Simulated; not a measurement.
# Molecular dynamics of Li₁₅O₈, charge -1

input.yaml

```yaml
accuracy: low
crystal:
  lattice:
    - [0.0, 4.71954, 4.71954]
    - [4.71954, 0.0, 4.71954]
    - [4.71954, 4.71954, 0.0]
  atoms:
    - { symbol: Li, position: [0.125, 0.125, 0.125] }
    - { symbol: Li, position: [0.375, 0.375, 0.375] }
    - { symbol: O, position: [0.0, 0.0, 0.0] }
    - { symbol: Li, position: [0.125, 0.125, 0.625] }
    - { symbol: Li, position: [0.375, 0.375, 0.875] }
    - { symbol: O, position: [0.0, 0.0, 0.5] }
    - { symbol: Li, position: [0.125, 0.625, 0.125] }
    - { symbol: Li, position: [0.375, 0.875, 0.375] }
    - { symbol: O, position: [0.0, 0.5, 0.0] }
    - { symbol: Li, position: [0.125, 0.625, 0.625] }
    - { symbol: Li, position: [0.375, 0.875, 0.875] }
    - { symbol: O, position: [0.0, 0.5, 0.5] }
    - { symbol: Li, position: [0.625, 0.125, 0.125] }
    - { symbol: Li, position: [0.875, 0.375, 0.375] }
    - { symbol: O, position: [0.5, 0.0, 0.0] }
    - { symbol: Li, position: [0.625, 0.125, 0.625] }
    - { symbol: Li, position: [0.875, 0.375, 0.875] }
    - { symbol: O, position: [0.5, 0.0, 0.5] }
    - { symbol: Li, position: [0.625, 0.625, 0.125] }
    - { symbol: Li, position: [0.875, 0.875, 0.375] }
    - { symbol: O, position: [0.5, 0.5, 0.0] }
    - { symbol: Li, position: [0.875, 0.875, 0.875] }
    - { symbol: O, position: [0.5, 0.5, 0.5] }
total_charge: -1
basis:
  ecutwfc: 420.0
kpoints:
  mp_grid: { grid: [2, 2, 2] }
hamiltonian:
  xc: lda
scf:
  occupations: { method: fermi_dirac, width: 0.05 }
  lower_state_search: "off"
md:
  timestep: 1.5
  n_steps: 130
  ensemble: nve
  temperature: 3000.0
  initial_velocities: maxwell_boltzmann
  seed: 340045
```

Launched with:

```bash
$ dft run input.yaml --threads 1 --pin off --max-ram 3072MiB --backend cpu --events-out ev --progress --plain --runs-dir out
```

It starts from an unrelaxed structure (largest force component 0.98 eV/Å).

Output, in part (step lines):

```
md step     0: t =     0.00 fs  T =  3000.0 K  F+E_penalty+E_count = -7485.96358260 eV  E_kin = 8.531160 eV  conserved = -7477.43242267 eV  (8 SCF iters)
md step     1: t =     1.50 fs  T =  3011.4 K  F+E_penalty+E_count = -7485.99643711 eV  E_kin = 8.563525 eV  conserved = -7477.43291246 eV  (7 SCF iters)
md step     2: t =     3.00 fs  T =  2954.6 K  F+E_penalty+E_count = -7485.83499115 eV  E_kin = 8.401920 eV  conserved = -7477.43307107 eV  (7 SCF iters)
md step     3: t =     4.50 fs  T =  2830.2 K  F+E_penalty+E_count = -7485.48104924 eV  E_kin = 8.048284 eV  conserved = -7477.43276505 eV  (7 SCF iters)
md step     4: t =     6.00 fs  T =  2642.6 K  F+E_penalty+E_count = -7484.94641153 eV  E_kin = 7.514823 eV  conserved = -7477.43158883 eV  (7 SCF iters)
md step     5: t =     7.50 fs  T =  2401.7 K  F+E_penalty+E_count = -7484.25869332 eV  E_kin = 6.829794 eV  conserved = -7477.42889919 eV  (5 SCF iters)
md step     6: t =     9.00 fs  T =  2125.9 K  F+E_penalty+E_count = -7483.46968443 eV  E_kin = 6.045420 eV  conserved = -7477.42426408 eV  (4 SCF iters)
md step     7: t =    10.50 fs  T =  1843.1 K  F+E_penalty+E_count = -7482.65945813 eV  E_kin = 5.241130 eV  conserved = -7477.41832857 eV  (4 SCF iters)
[... lines left out ...]
md step   130: t =   195.00 fs  T =  1424.8 K  F+E_penalty+E_count = -7481.47054298 eV  E_kin = 4.051651 eV  conserved = -7477.41889176 eV  (7 SCF iters)
```

The steps, from the saved trajectory:

```
time (fs)  T (K)  potential energy less start (eV)  conserved less start (meV/atom)
      0.0   3000                             0.000                             0.00
      6.0   2643                             1.017                             0.04
     12.0   1586                             4.039                             0.83
     18.0   1150                             5.279                             0.73
     24.0   1395                             4.574                             0.40
     30.0   1636                             3.886                             0.32
     36.0   1609                             3.966                             0.40
     42.0   1435                             4.463                             0.49
     48.0   1381                             4.617                             0.57
     54.0   1480                             4.330                             0.35
     60.0   1460                             4.396                             0.67
     66.0   1711                             3.678                             0.51
     72.0   1995                             2.865                             0.31
     78.0   1920                             3.078                             0.30
     84.0   1492                             4.302                             0.61
     90.0   1284                             4.897                             0.73
     96.0   1466                             4.371                             0.40
    102.0   1507                             4.255                             0.38
    108.0   1396                             4.578                             0.70
    114.0   1599                             3.994                             0.44
    120.0   1773                             3.496                             0.34
    126.0   1665                             3.807                             0.44
    132.0   1533                             4.188                             0.71
    138.0   1746                             3.577                             0.46
    144.0   1977                             2.921                             0.48
    150.0   2175                             2.356                             0.45
    156.0   2205                             2.260                             0.03
    162.0   1593                             4.015                             0.57
    168.0   1320                             4.791                             0.56
    174.0   1456                             4.396                             0.28
    180.0   1520                             4.219                             0.43
    186.0   1585                             4.031                             0.31
    192.0   1443                             4.441                             0.56
```

The run went to its last step. The conserved energy stayed within 0.92 meV per atom of its start (net change 0.59 meV per atom), so the integration is sound. The temperature averaged 0.55 of the 3000 K drawn at the start: a run that starts near a minimum puts about half its kinetic energy into the potential. A run of 0.2 ps of so small a system gives no equilibrium averages. Limits of this set-up: coarse k mesh, low accuracy level, charged cell in a uniform background, uncorrected.

Mean squared displacements from the first frame to the last, about the centre of mass: Li 0.18 Å², O 0.15 Å².

Last frame:

```xyz
23
Lattice="0.0000 4.7195 4.7195 4.7195 0.0000 4.7195 4.7195 4.7195 0.0000" Properties=species:S:1:pos:R:3
Li 0.929 0.915 1.302
Li 3.772 3.566 3.756
O -0.428 0.082 -0.227
Li 3.671 3.407 1.116
Li 6.048 5.923 3.682
O 2.345 2.391 -0.053
Li 3.750 1.401 3.896
Li 6.157 3.739 5.561
O 2.196 -0.195 1.710
Li 5.965 3.382 3.513
Li 7.860 5.858 6.211
O 4.575 2.732 2.275
Li 1.666 3.444 3.460
Li 2.790 6.157 6.062
O 0.130 2.190 2.600
Li 3.653 5.781 3.644
Li 6.026 7.754 6.031
O 2.318 4.882 2.467
Li 3.950 3.561 5.962
Li 5.853 5.910 8.244
O 2.543 2.331 4.676
Li 8.028 8.372 8.565
O 4.979 4.658 4.826
```

The run took 6.9 min on 1 thread of Intel(R) Xeon(R) Platinum 8488C (Sapphire Rapids), with other jobs on the host, peak memory 0.63 GiB.
